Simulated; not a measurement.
# La3HfO: what a guessed cell relaxes into

Aim: relax a trial structure of La3HfO and see where it ends.

Method: DFT PBE, scalar-relativistic, plane waves, PAW.

### Step 1. The system as given

Symmetry: Amm2, No. 38, orthorhombic system. The conventional cell has a = 4.905 Å, b = 7.001 Å, c = 7.204 Å, α = 90.00°, β = 90.00°, γ = 90.00°. La (site symmetry m) has 2 Hf at 2.39 to 2.66 Å and 2 O at 3.14 Å as nearest neighbours. Around La (site symmetry mm2) lie 2 Hf at 2.48 Å and 1 O at 2.77 Å. Around Hf (site symmetry mm2) lie 6 La at 2.39 to 2.66 Å. O (site symmetry mm2) has 5 La at 2.77 to 3.14 Å as nearest neighbours.

Structure file:

```cif
data_structure
_symmetry_space_group_name_H-M 'P 1'
_symmetry_Int_Tables_number 1
_cell_length_a 4.9048
_cell_length_b 5.0228
_cell_length_c 5.0228
_cell_angle_alpha 88.365
_cell_angle_beta 90.000
_cell_angle_gamma 90.000
_cell_volume 123.69
loop_
_atom_site_label
_atom_site_type_symbol
_atom_site_fract_x
_atom_site_fract_y
_atom_site_fract_z
_atom_site_occupancy
La1 La 0.50000 0.03203 0.56315 1
La2 La 0.50000 0.56315 0.03203 1
La3 La 0.00000 0.55991 0.55991 1
Hf1 Hf 0.50000 0.50688 0.50688 1
O1 O 0.00000 0.94502 0.94502 1
```

Recipe of the guess: species swapped into a database cell of ZrPbO3 (Amm2, No. 38), with Hf on the Zr sites, O on the Pb sites and La on the O sites. Its size is a rough estimate.

### Step 2. Probe: one point on a coarse mesh

File input.yaml:

```yaml
crystal:
  lattice:
    - [4.90483319, 0.0, 0.0]
    - [0.0, 3.50061674, 3.60195359]
    - [0.0, -3.50061674, 3.60195359]
  atoms:
    - { symbol: La, position: [0.5, 0.032034, 0.56315398] }
    - { symbol: La, position: [0.5, 0.56315398, 0.032034] }
    - { symbol: La, position: [0.0, 0.55990601, 0.55990601] }
    - { symbol: Hf, position: [0.5, 0.50688303, 0.50688303] }
    - { symbol: O, position: [0.0, 0.94502199, 0.94502199] }
basis:
  ecutwfc: 420
kpoints:
  mp_grid: { grid: [4, 4, 4] }
hamiltonian:
  xc: pbe
scf:
  occupations: { method: gaussian, width: 0.1 }
  lower_state_search: "off"
output:
  forces: true
  stress: true
  eigenvalues: true
```

Run with:

```bash
$ dft run input.yaml --threads 1 --pin off --max-ram 2560MiB --backend cpu --events-out ev --progress --plain --runs-dir out
```

The log of the run (excerpt; [...] marks lines left out):

```text
[...]
SCF converged after 10 iterations
Free energy (F): -35031.037187 eV
[...]
E sigma→0 (E₀):  -35031.023061 eV
Entropy (-TS):   -0.028253 eV (-5.651 meV/atom)
Fermi energy:    13.867180 eV
[...]
--- Forces (eV/Å), atoms counted from 1 ---
  atom   1  La     0.00000000    -1.69058112     0.42890866
  atom   2  La     0.00000000     1.69058112     0.42890866
  atom   3  La     0.00000000     0.00000000     2.03046686
  atom   4  Hf     0.00000000     0.00000000    -1.25664560
  atom   5  O      0.00000000     0.00000000    -1.63188308
[...]
--- Stress (GPa, compression-positive) ---
       20.754826       0.000000       0.000000
        0.000000      22.448316       0.000000
        0.000000       0.000000      23.008856
  P = ⅓ Tr σ = 22.0707 GPa (220.707 kbar)
--- Band table (eV; the first three rows and the last of 21) ---
[...]
```

It took 21 s on 1 thread of AMD EPYC (Zen 3), shared host; peak memory 0.42 GiB.

Read-out: pressure 22.1 GPa, largest force 2.03 eV/Å, gap on this mesh none (metal). A cheap, loose relaxation comes first.

(Continued in part 2 of 4.)
